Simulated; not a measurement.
# MoGe+ (doublet): wave-function methods side by side, def2-SVP

Aim: climb from Hartree-Fock through coupled cluster for MoGe+ (doublet) at one geometry and basis, and see what each rung misses.

Program: an electronic-structure code, Gaussian basis. Level of theory: def2-SVP, core rule «outside noble gas», up to 18 orbitals frozen. These are calculated values, not measurements.

To be run: UHF; CCSD(T) on ROHF; CCSD(T) on UHF; CISD as a restricted active space (open shells left free, so some higher excitations enter); CCSDT(Q) on ROHF.

22 further runs of the same task are left out: 5 for a known fault of the program, 6 that didn't finish, 11 set aside as unsound or not needed. Runs told in other sessions of the task aren't counted.

### Step 1. The system

The geometry is a PBE0/def2-TZVP stationary point (not a proven minimum) of the parent state, kept for this charge and spin. No spin-orbit coupling is included. Elements past krypton take def2 core potentials. The filled d shell of Ge may be among the frozen orbitals whatever the setting's name suggests.

2 atoms, charge 1, spin multiplicity 2.

Atoms are counted from 1 here; the program's logs count them from 0.

Bond lengths: Mo1–Ge2 2.439 Å.

In the tables R marks a restricted open-shell determinant and U an unrestricted one; energies count from the table's Hartree-Fock row.

### Step 2. UHF

File in.yaml:

```yaml
crystal:
  periodic: [false, false, false]
  atoms:
    - {symbol: Mo, position_ang: [0.000000, 0.000000, 0.000000]}
    - {symbol: Ge, position_ang: [0.000000, 0.000000, 2.439000]}
basis:
  gaussian: {orbitals: def2-SVP}
total_charge: 1
magnetization: {spin_polarized: true, initial_magnetization: 1}
hamiltonian: {xc: hf}
output: {orbitals: {seedname: orbitals}}
```

Command:

```console
$ dft run in.yaml --threads 1 --pin off --events-out ev --progress --plain --max-ram 2393MiB
```

The log of the run (excerpt; [...] marks lines left out):

```text
Functional definition: HF
  name "HF"
  cite "Fock, Z. Phys. 61, 126 (1930) doi:10.1007/BF01340294"
  parent pbe
[...]
640 factors; integrals over basis functions are off by at most 4.1e-4 eV
[...]
mean field -58295.81591200 eV, -2142.3317204429 hartree, gradient 9.9e-6 eV, S^2 3.333835; 21 other end points of the search recorded, 0 dependent functions left out
reference -58295.81591200 eV, -2142.3317204429 hartree; 23, 22 occupied and 40, 41 virtual orbitals, 640 factors
Total energy: -58295.81591200 eV, -2142.3317204429 hartree
```

It took 24 s on 1 thread of Arm Neoverse V1, shared host.

From the report: ⟨S²⟩ of the determinant 3.334 (pure doublet: 0.75). The determinant of HF (⟨S²⟩ 3.33) is far from a pure spin state, so its energy mixes those of several spin states; that is harmless only where they are near-degenerate.

### Step 3. CCSD(T) on ROHF

in.yaml: that of step 2 with these lines changed.

```diff
@@ -8,4 +8,3 @@
 total_charge: 1
-magnetization: {spin_polarized: true, initial_magnetization: 1}
-hamiltonian: {xc: hf}
-output: {orbitals: {seedname: orbitals}}
+magnetization: {spin_polarized: false, initial_magnetization: 1}
+correlation: {method: ccsd_t, electrons: outside_noble_gas}
```

The command is unchanged.

The log of the run (excerpt; [...] marks lines left out):

```text
Functional definition: HF
  name "HF"
  cite "Fock, Z. Phys. 61, 126 (1930) doi:10.1007/BF01340294"
  parent pbe
[...]
640 factors; integrals over basis functions are off by at most 4.1e-4 eV
[...]
mean field -58293.48700908 eV, -2142.2461348390 hartree, gradient 2.2e-6 eV, S^2 0.750000; 37 other end points of the search recorded, 0 dependent functions left out
[...]
determinant -58293.48700908 eV, -2142.2461348390 hartree, with singles and doubles -58299.05758861 eV, -2142.4508498611 hartree
determinant -58293.48662861 eV, -2142.2461208572 hartree, with singles and doubles -58299.05870835 eV, -2142.4508910107 hartree
determinant -58293.48412423 eV, -2142.2460288229 hartree, with singles and doubles -58299.06475480 eV, -2142.4511132135 hartree
determinant -58293.17500843 eV, -2142.2346690266 hartree, with singles and doubles -58298.67967562 eV, -2142.4369618148 hartree
[...]
determinant -58293.08870435 eV, -2142.2314974103 hartree, with singles and doubles -58298.77684941 eV, -2142.4405328855 hartree
determinant -58292.56409154 eV, -2142.2122182449 hartree, with singles and doubles -58298.61742361 eV, -2142.4346740954 hartree
determinant -58292.55866721 eV, -2142.2120189046 hartree, with singles and doubles -58298.61130396 eV, -2142.4344492026 hartree
[...]
unrestricted determinant -58295.81591200 eV, -2142.3317204429 hartree, S^2 3.3338
18 core orbitals not correlated: weight in the atoms' cores, before any rotation towards them, 0.999 or more for the frozen orbitals, at most 0.000 for the correlated occupied ones
reference -58293.48412423 eV, -2142.2460288229 hartree; 5, 4 occupied and 40, 41 virtual orbitals, 640 factors
second order -4.57100123 eV of doubles, -0.00602897 eV of singles
cycle   1  -5.92699323 eV  change   -6.3e-7 eV  update   4.6e-6
perturbative correction -0.60446363 eV, -0.0222136289 hartree
Total energy: -58300.01558110 eV, -2142.4860554357 hartree
```

It took 2.3 min on 1 thread of Arm Neoverse V1, shared host.

From the report: correlation -6.5315 eV; T1 0.238; largest double amplitude 0.14.

### Step 4. CCSD(T) on UHF

in.yaml: that of step 3 with these lines changed.

```diff
@@ -8,3 +8,3 @@
 total_charge: 1
-magnetization: {spin_polarized: false, initial_magnetization: 1}
+magnetization: {spin_polarized: true, initial_magnetization: 1}
 correlation: {method: ccsd_t, electrons: outside_noble_gas}
```

Launched as before.

The log of the run (excerpt; [...] marks lines left out):

```text
Functional definition: HF
  name "HF"
  cite "Fock, Z. Phys. 61, 126 (1930) doi:10.1007/BF01340294"
  parent pbe
[...]
640 factors; integrals over basis functions are off by at most 4.1e-4 eV
[...]
mean field -58295.81591200 eV, -2142.3317204429 hartree, gradient 9.9e-6 eV, S^2 3.333835; 41 other end points of the search recorded, 0 dependent functions left out
determinant -58295.81591200 eV, -2142.3317204429 hartree, with singles and doubles -58299.80423866 eV, -2142.4782887442 hartree
determinant -58295.65412034 eV, -2142.3257747089 hartree, with singles and doubles -58299.87545226 eV, -2142.4809057957 hartree
determinant -58295.35384231 eV, -2142.3147396947 hartree, with singles and doubles -58299.57609086 eV, -2142.4699044673 hartree
determinant -58295.25011706 eV, -2142.3109278621 hartree, with singles and doubles -58299.40827930 eV, -2142.4637375059 hartree
[...]
determinant -58294.43905077 eV, -2142.2811217259 hartree, with singles and doubles -58299.82953574 eV, -2142.4792183946 hartree
determinant -58294.42941067 eV, -2142.2807674588 hartree, with singles and doubles -58299.82922027 eV, -2142.4792068014 hartree
[...]
18 core orbitals not correlated: weight in the atoms' cores, before any rotation towards them, 0.999 or more for the frozen orbitals, at most 0.000 for the correlated occupied ones
reference -58294.98877654 eV, -2142.3013237751 hartree; 5, 4 occupied and 40, 41 virtual orbitals, 640 factors
second order -3.26193027 eV of doubles, -0.00000000 eV of singles
cycle   1  -4.98753265 eV  change   -1.3e-6 eV  update   5.9e-6
[...]
cycle   7  -4.98751009 eV  change    2.8e-6 eV  update   1.3e-6
perturbative correction -0.66187238 eV, -0.0243233615 hartree
WARN: the results are in doubt because among natural orbitals the method converges to other amplitudes
Total energy: -58300.63815901 eV, -2142.5089347518 hartree
In doubt: among natural orbitals the method converges to other amplitudes
```

It took 1.8 min on 1 thread of Arm Neoverse V1, shared host.

From the report: ⟨S²⟩ of the determinant 3.216 (pure doublet: 0.75); correlation -5.6494 eV; T1 0.110; largest double amplitude 0.20. The determinant of CCSD(T) (⟨S²⟩ 3.22) is far from a pure spin state, so its energy mixes those of several spin states; high orders of coupled cluster remove much of that, low ones don't. Mind the lines of doubt at the end of the log.

### Step 5. CISD as a restricted active space (open shells left free, so some higher excitations enter)

File in.yaml:

```yaml
crystal:
  periodic: [false, false, false]
  atoms:
    - {symbol: Mo, position_ang: [0.000000, 0.000000, 0.000000]}
    - {symbol: Ge, position_ang: [0.000000, 0.000000, 2.439000]}
basis:
  gaussian: {orbitals: def2-SVP}
total_charge: 1
magnetization: {spin_polarized: false, initial_magnetization: 1}
correlation: {active_space: {ras: {orbitals: [4, 1, 40], electrons: 9, max_holes: 2, max_particles: 2}, fixed_orbitals: true}}
```

The command is unchanged.

The log of the run (excerpt; [...] marks lines left out):

```text
Functional definition: HF
  name "HF"
  cite "Fock, Z. Phys. 61, 126 (1930) doi:10.1007/BF01340294"
  parent pbe
[...]
640 factors; integrals over basis functions are off by at most 4.1e-4 eV
[...]
mean field -58293.48700908 eV, -2142.2461348390 hartree, gradient 2.2e-6 eV, S^2 0.750000; 24 other end points of the search recorded, 0 dependent functions left out
reference -58293.48700908 eV, -2142.2461348390 hartree; 23, 22 occupied and 40, 41 virtual orbitals, 640 factors
state -58298.37233626 eV, -2142.4256673015 hartree
Total energy: -58298.37233626 eV, -2142.4256673015 hartree
```

Run time: 25 s. Hardware: 1 thread of Arm Neoverse V1, shared host.

From the report: 34,638 determinants.

### Step 6. CCSDT(Q) on ROHF

in.yaml: that of step 5 with these lines changed.

```diff
@@ -9,2 +9,2 @@
 magnetization: {spin_polarized: false, initial_magnetization: 1}
-correlation: {active_space: {ras: {orbitals: [4, 1, 40], electrons: 9, max_holes: 2, max_particles: 2}, fixed_orbitals: true}}
+correlation: {method: ccsdt_q, electrons: outside_noble_gas}
```

Same command.

The log of the run (excerpt; [...] marks lines left out):

```text
Functional definition: HF
  name "HF"
  cite "Fock, Z. Phys. 61, 126 (1930) doi:10.1007/BF01340294"
  parent pbe
[...]
1027 factors; integrals over basis functions are off by at most 1.4e-7 eV
[...]
mean field -58293.48707693 eV, -2142.2461373327 hartree, gradient 2.5e-6 eV, S^2 0.750000; 44 other end points of the search recorded, 0 dependent functions left out
[...]
determinant -58293.48707693 eV, -2142.2461373327 hartree, with singles and doubles -58299.05765163 eV, -2142.4508521768 hartree
determinant -58293.48669659 eV, -2142.2461233553 hartree, with singles and doubles -58299.05877073 eV, -2142.4508933028 hartree
determinant -58293.48419301 eV, -2142.2460313502 hartree, with singles and doubles -58299.06481902 eV, -2142.4511155737 hartree
determinant -58293.17507085 eV, -2142.2346713206 hartree, with singles and doubles -58298.67975168 eV, -2142.4369646098 hartree
[...]
determinant -58293.08876517 eV, -2142.2314996454 hartree, with singles and doubles -58298.77691642 eV, -2142.4405353483 hartree
determinant -58292.56416929 eV, -2142.2122211022 hartree, with singles and doubles -58298.61750132 eV, -2142.4346769513 hartree
determinant -58292.55874661 eV, -2142.2120218224 hartree, with singles and doubles -58298.61137566 eV, -2142.4344518375 hartree
[...]
unrestricted determinant -58295.81597894 eV, -2142.3317229028 hartree, S^2 3.3338
18 core orbitals not correlated: weight in the atoms' cores, before any rotation towards them, 0.999 or more for the frozen orbitals, at most 0.000 for the correlated occupied ones
reference -58293.48419301 eV, -2142.2460313502 hartree; 5, 4 occupied and 40, 41 virtual orbitals, 1027 factors
second order -4.57100252 eV of doubles, -0.00602890 eV of singles
cycle   1  -4.73091769 eV  change   -1.5e-1 eV  update   2.0e-1
[...]
cycle  51  -6.52619372 eV  change   -5.6e-8 eV  update   1.0e-6
perturbative correction -0.26069520 eV, -0.0095803720 hartree
Total energy: -58300.27108193 eV, -2142.4954449178 hartree
```

Run time: 4.8 min. Hardware: 1 thread of Arm Neoverse V1, shared host; peak memory 0.63 GiB.

From the report: correlation -6.7869 eV; T1 0.263; largest double amplitude 0.17.

### Step 7. Misses and costs

No level here is safe as a reference; RCCSDT(Q) serves as a yardstick only. Rows without a time are mean-field rows or come out of runs for another level: lower rungs of the coupled-cluster runs, or the Hartree-Fock search.

Differences are taken before rounding.

```csv
method,energy from the lowest ROHF (kJ/mol),from RCCSDT(Q) (kJ/mol),time
ROHF,0.0,+654.6,
RMP2,-441.3,+213.2,
UMP2,-459.6,+194.9,
CISD,-471.4,+183.2,25 s
RCCSD,-571.6,+83.0,
UCCSD,-626.1,+28.4,
RCCSD(T),-629.9,+24.7,2.3 min
UCCSD(T),-690.0,-35.4,1.8 min
RCCSDT,-629.4,+25.2,
RCCSDT(Q),-654.6,0,4.8 min
```

Left out of the table: UHF (another determinant or state than the rows shown).

The program flags UCCSD(T) as in doubt (see the logs), so read those rows with care; the flags are other amplitudes.

### Step 8. Outcome

| quantity | value |
| --- | --- |
| RCCSDT(Q) from the ROHF energy | -6.7841 eV |
| RMP2 from RCCSDT(Q) | +213.2 kJ/mol |
| UMP2 from RCCSDT(Q) | +194.9 kJ/mol |
| RCCSD from RCCSDT(Q) | +83.0 kJ/mol |
| RCCSD(T) from RCCSDT(Q) | +24.7 kJ/mol |
| UCCSD(T) from RCCSDT(Q) | -35.4 kJ/mol |
| T1 diagnostic | 0.238 |

RCCSD(T) lands +24.7 kJ/mol from the yardstick (3.8 % of the correlation energy). CCSD(T) misses by +24.7 kJ/mol on the restricted determinant and by -35.4 kJ/mol on the unrestricted one; the two need not hold the same state or core. Coupled cluster took another determinant than the lowest Hartree-Fock one. Warnings: spin contamination; coupled cluster took another determinant than the lowest; large T1 diagnostic.

The restricted and unrestricted ladders end 0.62 eV apart at CCSD(T), which points to two states or an unsound top rung; rows of one don't measure the error of the other.

With open shells the CI space here admits some higher excitations, so it is larger than plain CISD.
